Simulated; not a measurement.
# Hf: response to strain

Hf is deformed so: equal xy, yz and zx engineering shear strains of -1 %. What stress and forces result, by LAPW, PAW and all-electron datasets made for the crystal?

Method: DFT PBE, scalar-relativistic.

## (1) The starting structure

It takes space group Im-3m (No. 229, cubic). Conventional cell: a = 3.610 Å, b = 3.610 Å, c = 3.610 Å, α = 90.00°, β = 90.00°, γ = 90.00°. Hf (site symmetry m-3m) is surrounded by 8 Hf at 3.13 Å.

As a file:

```cif
data_structure
_symmetry_space_group_name_H-M 'Im-3m'
_symmetry_Int_Tables_number 229
_cell_length_a 3.6100
_cell_length_b 3.6100
_cell_length_c 3.6100
_cell_angle_alpha 90.000
_cell_angle_beta 90.000
_cell_angle_gamma 90.000
_cell_volume 47.05
loop_
_atom_site_label
_atom_site_type_symbol
_atom_site_symmetry_multiplicity
_atom_site_Wyckoff_symbol
_atom_site_fract_x
_atom_site_fract_y
_atom_site_fract_z
_atom_site_occupancy
Hf1 Hf 2 a 0.00000 0.00000 0.00000 1
```

The file gives the conventional cell by its symmetry; the runs use the cell typed in the input.

## (2) After the deformation

Space group Im-3m before, R-3m after.

## (3) Full-potential LAPW

The input, input.yaml:

```yaml
crystal:
  lattice:
    - [-1.82305, 1.805, 1.805]
    - [1.805, -1.82305, 1.805]
    - [1.805, 1.805, -1.82305]
  atoms:
    - { symbol: Hf, position: [0.0, 0.0, 0.0] }
kpoints:
  mp_grid: { grid: [14, 14, 14] }
  band_path:
    path:
      - [0.0, 0.0, 0.0]
      - [0.0, 0.0, 0.5]
      - [-0.5, 0.5, 0.5]
      - [-0.7524689983, 0.2475310017, 0.2475310017]
      - [0.2475310017, 0.2475310017, 0.2475310017]
      - [0.0, 0.0, 0.0]
      - [-0.5, 0.0, 0.5]
    npoints: 5
scf:
  occupations: { method: fermi_dirac, width: 0.05 }
hamiltonian:
  xc: pbe
  pseudopotentials: { kind: all_electron, lapw: { basis_error: 0.0005 } }
output:
  forces: true
  stress: true
  eigenvalues: true
```

Started as:

```sh
> dft run input.yaml --threads 1 --pin off --max-ram 3072MiB --backend cpu --events-out ev --progress --plain --runs-dir out
```

The program printed (excerpt; [...] marks lines left out):

```text
LAPW: plane waves up to 7.885 Å⁻¹, error target 5.0e-4 eV per atom; small_component_spin mean_spin; Hf in spheres of 1.548 Å, 36 of its electrons in bands, Dirac shells []
[...]
Pseudopotentials: kind: all_electron
Pseudopotential: Hf, LAPW, valence charge 36, Koelling and Harmon's equation, gaussian nucleus
Functional definition: PBE
[...]
Crystal: 1 atoms, lattice volume = 23.521 Å³
Basis set: ecut = 236.90278125298258 eV, 201 PW (Γ), exchange–correlation at level 2
Bands: 22, of which v1, the nominal top of the filled ones, is band 18 counted from 1 (17 counted from 0)
Symmetry: 12 space group operations
Space group: R-3m (ITA 166), of the structure as read, at distance tolerance 2.9e-5 Å
k-points: 288 of 2744
[...]
SCF iter   1: F=—  HF=-410250.160016 eV  |F-HF|=—  |Δ(HF+E_count)|=         —  Δρ=2.06e-2  dr2=9.27e-2  ethr=2.57e-4  ⟨swp⟩=2.7  Hψ=40118  notcnv=0
[...]
SCF iter   8: F=-410250.053211 eV  HF=-410250.053211 eV  |F-HF|=5.82e-10  |Δ(HF+E_count)|=   4.67e-8  Δρ=1.08e-5  dr2=1.68e-8  ethr=2.02e-9  ⟨swp⟩=2.0  Hψ=19145  notcnv=0
[...]
NSCF: frozen V_eff on 31 k-points
SCF converged after 8 iterations
Free energy (F): -410250.053211 eV
[...]
E sigma→0 (E₀):  -410250.044295 eV
Entropy (-TS):   -0.017831 eV (-17.831 meV/atom)
Fermi energy:    18.795357 eV
[...]
--- Forces (eV/Å), atoms counted from 1 ---
  atom   1  Hf    -0.00000000     0.00000000     0.00000000
[...]
--- Stress (GPa, compression-positive) ---
       -4.883688       0.479422       0.479422
        0.479422      -4.883688       0.479422
        0.479422       0.479422      -4.883688
  P = ⅓ Tr σ = -4.8837 GPa (-48.837 kbar)
--- Band table (eV; the first three rows and the last of 288) ---
  k-point 0: bands = ["-182.3224", "-182.3224", "-182.3224", "-182.3200", "-182.3200", "-42.8901", "-11.2062", "-11.2062", "-11.1853", "7.1384", "7.1384", "7.1417", "7.2011", "7.2011", "7.2027", "7.2274", "11.9330", "20.1422", "20.3447", "20.3447", "22.9254", "22.9254"]
[...]
```

It took 38 s on 1 thread of Arm Neoverse V1, shared host; peak memory 0.52 GiB.

Read from it: pressure -4.88 GPa; no gap.

## (4) PAW with frozen cores

The input, input.yaml:

```yaml
crystal:
  lattice:
    - [-1.82305, 1.805, 1.805]
    - [1.805, -1.82305, 1.805]
    - [1.805, 1.805, -1.82305]
  atoms:
    - { symbol: Hf, position: [0.0, 0.0, 0.0] }
kpoints:
  mp_grid: { grid: [14, 14, 14] }
scf:
  occupations: { method: fermi_dirac, width: 0.05 }
hamiltonian:
  xc: pbe
  pseudopotentials: { kind: paw }
output:
  forces: true
  stress: true
  eigenvalues: true
  efg: { contact_densities: true }
```

Started as:

```sh
> dft run input.yaml --threads 1 --pin off --max-ram 3072MiB --backend cpu --events-out ev --progress --plain --runs-dir out
```

The program printed (excerpt; [...] marks lines left out):

```text
Hf: output.efg is read without spin–orbit coupling, which moves field gradients at and beside such atoms by some per cent and up to a factor of two; PAW files take it under magnetization.noncollinear and magnetization.spin_orbit
[...]
Pseudopotentials: kind: paw
Pseudopotential: Hf, paw, valence charge 26, recommended cutoff 420 eV (normal)
[... 1 set-up line as earlier in the session ...]
[...]
Crystal: 1 atoms, lattice volume = 23.521 Å³
Basis set: ecut = 420 eV, 453 PW (Γ), exchange–correlation on 48×48×48 points (8 copies of the dense FFT grid, shifted against one another)
Bands: 17, of which v1, the nominal top of the filled ones, is band 13 counted from 1 (12 counted from 0)
[... 2 set-up lines as earlier in the session ...]
k-points: 288 of 2744
[...]
SCF converged after 6 iterations
Free energy (F): -15721.169660 eV
[...]
E sigma→0 (E₀):  -15721.160742 eV
Entropy (-TS):   -0.017836 eV (-17.836 meV/atom)
Fermi energy:    18.495503 eV
[...]
--- Forces (eV/Å), atoms counted from 1 ---
  atom   1  Hf    -0.00000000     0.00000000     0.00000000
[...]
--- Stress (GPa, compression-positive) ---
       -4.896252       0.478334       0.478334
        0.478334      -4.896252       0.478334
        0.478334       0.478334      -4.896252
  P = ⅓ Tr σ = -4.8963 GPa (-48.963 kbar)
--- PAW observables at the nuclei: V_zz in 10²¹ V/m², potentials from the cell's mean, atoms counted from 1 ---
  atom   1  Hf V_zz =    +2.236962   η = 0.0000   by run symmetry: allowed
            electrostatic potential = -14182.285498 V   contact ρ = 7528664.789553 e/Å³
--- Band table (eV; the first three rows and the last of 288) ---
  k-point 0: bands = ["-43.1848", "-11.5044", "-11.5044", "-11.4835", "6.8452", "6.8452", "6.8486", "6.9081", "6.9081", "6.9097", "6.9342", "11.6333", "19.8427", "20.0454", "20.0454", "22.6268", "22.6268"]
[...]
```

Wall time 8.1 s (1 thread of Arm Neoverse V1, shared host); peak memory 0.43 GiB.

Result: pressure -4.90 GPa; no gap; Vzz Hf 2.24 (η = 0.00) (10²¹ V/m²).

## (5) Datasets made for this crystal

input.yaml, as its differences from that of step 4:

```diff
@@ -13,3 +13,3 @@
   xc: pbe
-  pseudopotentials: { kind: paw }
+  pseudopotentials: { kind: all_electron, datasets: crystal }
 output:
```

Started as:

```sh
> dft run input.yaml --threads 1 --pin off --max-ram 3072MiB --backend cpu --events-out ev --progress --plain --runs-dir out
```

The program printed (excerpt; [...] marks lines left out):

```text
[...]
band count auto-derived: 18 (N_el = 26.0; filled up to band 13; 17 by the electrons, moments and atoms)
Hf: output.efg is read without spin–orbit coupling, which moves field gradients at and beside such atoms by some per cent and up to a factor of two; PAW files take it under magnetization.noncollinear and magnetization.spin_orbit
[...]
[... 1 set-up line as earlier in the session ...]
Pseudopotential: Hf, paw, valence charge 26, recommended cutoff 400 eV (normal), Koelling and Harmon's equation, gaussian nucleus
[... 1 set-up line as earlier in the session ...]
[...]
Crystal: 1 atoms, lattice volume = 23.521 Å³
Basis set: ecut = 400 eV, 423 PW (Γ), exchange–correlation on 48×48×48 points (8 copies of the dense FFT grid, shifted against one another)
Bands: 18, of which v1, the nominal top of the filled ones, is band 13 counted from 1 (12 counted from 0)
[... 1 set-up line as earlier in the session ...]
[...]
Fermi energy:    18.795359 eV
[...]
  The terms above E_closure are by the made datasets' own strengths, without shells solved beside the bands.
--- Forces (eV/Å), atoms counted from 1 ---
  atom   1  Hf     0.00000000     0.00000000    -0.00000000
[...]
--- Stress (GPa, compression-positive) ---
       -4.884198       0.479304       0.479304
        0.479304      -4.884198       0.479304
        0.479304       0.479304      -4.884198
  P = ⅓ Tr σ = -4.8842 GPa (-48.842 kbar)
--- PAW observables at the nuclei: V_zz in 10²¹ V/m², potentials from the cell's mean, atoms counted from 1 ---
  atom   1  Hf V_zz =    +2.201450   η = 0.0000   by run symmetry: allowed
            electrostatic potential = -14182.265306 V   contact ρ = 7525260.581566 e/Å³
--- Band table (eV; the first three rows and the last of 288) ---
  k-point 0: bands = ["-42.8900", "-11.2062", "-11.2062", "-11.1852", "7.1386", "7.1386", "7.1417", "7.2012", "7.2012", "7.2028", "7.2275", "11.9329", "20.1422", "20.3447", "20.3447", "22.9255"]
[...]
```

Run time: 27 s. Hardware: 1 thread of Arm Neoverse V1, shared host; peak memory 0.68 GiB.

Result: pressure -4.88 GPa; no gap; Vzz Hf 2.20 (η = 0.00) (10²¹ V/m²).

## (6) Side by side

Stress (GPa, compression positive):

| method | xx | yy | zz | yz | xz | xy |
| --- | --- | --- | --- | --- | --- | --- |
| LAPW | -4.88 | -4.88 | -4.88 | 0.48 | 0.48 | 0.48 |
| PAW | -4.90 | -4.90 | -4.90 | 0.48 | 0.48 | 0.48 |
| crystal datasets | -4.88 | -4.88 | -4.88 | 0.48 | 0.48 | 0.48 |

| method | pressure (GPa) | Vzz Hf (10²¹ V/m²) | SCF cycles, all passes |
| --- | --- | --- | --- |
| LAPW | -4.88 | – | 8 |
| PAW | -4.90 | 2.24 | 6 |
| crystal datasets | -4.88 | 2.20 | 9 |

## (7) What came out

| quantity | value |
| --- | --- |
| pressure | LAPW -4.88, PAW -4.90, crystal datasets -4.88 GPa |
| largest shear or deviatoric stress (LAPW) | 0.48 GPa |

**Reading.** The largest part of the stress beyond the pressure is 0.48 GPa in size. No run of the undeformed cell stands beside it, so the pressure holds what the given cell had before the change. Crystal datasets: stress within 0.01 GPa of LAPW. Spin-orbit coupling is left out, though the cell holds Hf; in elements this heavy it can shift bands and gaps by tenths of an eV.
